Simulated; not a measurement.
# WGe (quintet): inputs that go wrong

2 inputs are run for WGe (quintet) as typed; the log has to tell whether the result can be used and what must change.

Program: an electronic-structure code, Gaussian basis. Level of theory: the settings change from run to run. These are calculated values, not measurements.

15 further runs of the same task are left out: 3 for a known fault of the program, 4 that didn't finish, 8 set aside as unsound or not needed. Runs told in other sessions of the task aren't counted.

## Step 1: The geometry

The geometry is a PBE0/def2-TZVP stationary point (not a proven minimum). No spin-orbit coupling is included. Elements past krypton take def2 core potentials. The filled d shell of Ge may be among the frozen orbitals whatever the setting's name suggests.

2 atoms, charge 0, spin multiplicity 5.

Atoms are counted from 1 here; the program's logs count them from 0.

Bond lengths: W1–Ge2 2.413 Å.

## Step 2: Try 1

The input, in.yaml:

```yaml
crystal:
  periodic: [false, false, false]
  atoms:
    - {symbol: W, position_ang: [0.000000, 0.000000, 0.000000]}
    - {symbol: Ge, position_ang: [0.000000, 0.000000, 2.413000]}
basis:
  gaussian: {orbitals: def2-SVP, fitting: {mean_field: def2-universal-jkfit}}
magnetization: {spin_polarized: false, initial_magnetization: 4}
correlation: {active_space: {window: {electrons: 6, orbitals: 6}, states: [{multiplicity: 5, weights: []}]}}
scf: {lower_state_search: light}
```

Command:

```sh
> dft run in.yaml --threads 1 --pin off --events-out ev --progress --plain --max-ram 2393MiB
```

Log:

```text
Error: set 0 has no weights, but each of its states needs one positive weight
```

Wall time 0.03 s (1 thread of Intel Xeon Platinum 8259CL at 2.50GHz, shared host).

Diagnosis: The run was refused. The list of states asked for (weights, spin or count) can't be met. Cure: mend what the message names.

## Step 3: Try 2

The input, in.yaml:

```yaml
crystal:
  periodic: [false, false, false]
  atoms:
    - {symbol: W, position_ang: [0.000000, 0.000000, 0.000000]}
    - {symbol: Ge, position_ang: [0.000000, 0.000000, 2.413000]}
basis:
  gaussian: {orbitals: def2-SVP}
magnetization: {spin_polarized: false, initial_magnetization: 4}
correlation: {method: sc_nevpt2, electrons: outside_noble_gas, active_space: {window: {electrons: 6, orbitals: 6}, states: [{multiplicity: 5, irrep: T2g, weights: [1]}]}}
accuracy: high
scf: {lower_state_search: full}
```

Same command.

Log:

```text
Functional definition: HF
  name "HF"
  cite "Fock, Z. Phys. 61, 126 (1930) doi:10.1007/BF01340294"
  parent pbe
  exchange = exact_x
  correlation = 0
1175 factors; integrals over basis functions are off by at most 4.3e-9 eV
mean field evaluation 1: about -58268.0134 eV, gradient 8.9e0 eV
mean field evaluation 2: about -58268.0704 eV, gradient 8.9e0 eV
mean field evaluation 4: about -58269.2060 eV, gradient 3.4e0 eV
mean field evaluation 8: about -58269.3725 eV, gradient 1.1e0 eV
mean field evaluation 16: about -58269.5060 eV, gradient 1.5e-2 eV
mean field evaluation 32: about -58267.9908 eV, gradient 5.3e-1 eV
mean field evaluation 64: about -58268.7270 eV, gradient 8.5e-5 eV
mean field evaluation 96: about -58269.5007 eV, gradient 4.9e-1 eV
mean field evaluation 128: about -58269.5056 eV, gradient 1.2e-1 eV
mean field evaluation 160: about -58268.7270 eV, gradient 6.0e-3 eV
mean field evaluation 192: about -58267.8524 eV, gradient 2.7e0 eV
mean field evaluation 224: about -58268.7062 eV, gradient 3.0e-1 eV
mean field evaluation 256: about -58269.4799 eV, gradient 8.5e-1 eV
mean field evaluation 288: about -58235.1473 eV, gradient 4.3e2 eV
mean field evaluation 320: about -58267.1148 eV, gradient 1.6e-2 eV
mean field evaluation 352: about -58267.1898 eV, gradient 1.0e0 eV
mean field evaluation 384: about -58267.1066 eV, gradient 4.3e-1 eV
mean field evaluation 416: about -58265.2963 eV, gradient 3.4e0 eV
mean field evaluation 448: about -58268.0241 eV, gradient 1.9e0 eV
mean field evaluation 480: about -58268.2332 eV, gradient 2.3e-5 eV
mean field evaluation 512: about -58268.6980 eV, gradient 1.7e-2 eV
mean field evaluation 544: about -58269.5059 eV, gradient 9.2e-2 eV
mean field evaluation 576: about -58267.4779 eV, gradient 2.3e0 eV
mean field evaluation 608: about -58265.9572 eV, gradient 1.7e-2 eV
mean field evaluation 640: about -58265.9572 eV, gradient 3.5e-7 eV
mean field evaluation 672: about -58269.5060 eV, gradient 2.6e-8 eV
mean field -58269.50604540 eV, -2141.3648506788 hartree, gradient 2.6e-8 eV, S^2 6.000000; 29 other end points of the search recorded, 0 dependent functions left out
reference -58269.50604540 eV, -2141.3648506788 hartree; 25, 21 occupied and 39, 43 virtual orbitals, 1175 factors
Error: the irrep T2g is not accepted for these orbitals, which take A1, B1, B2, A2, or 1 to 4
```

It took 37 s on 1 thread of Intel Xeon Platinum 8259CL at 2.50GHz, shared host.

What is wrong: The run stopped with an error. The symmetry label isn't among those of the (sub)group in which the program labels its orbitals. Fix: name an irrep that the log lists.

## Step 4: Summary

| try | level | ended | cause | time |
| --- | --- | --- | --- | --- |
| 1 | CASSCF(6,6)/def2-SVP | refused | the list of states asked for (weights, spin or count) can't be met | 0.03 s |
| 2 | NEVPT2(6,6)/def2-SVP | stopped by an error | the symmetry label isn't among those of the (sub)group in which the program labels its orbitals | 37 s |

1 refused, 1 stopped by an error.
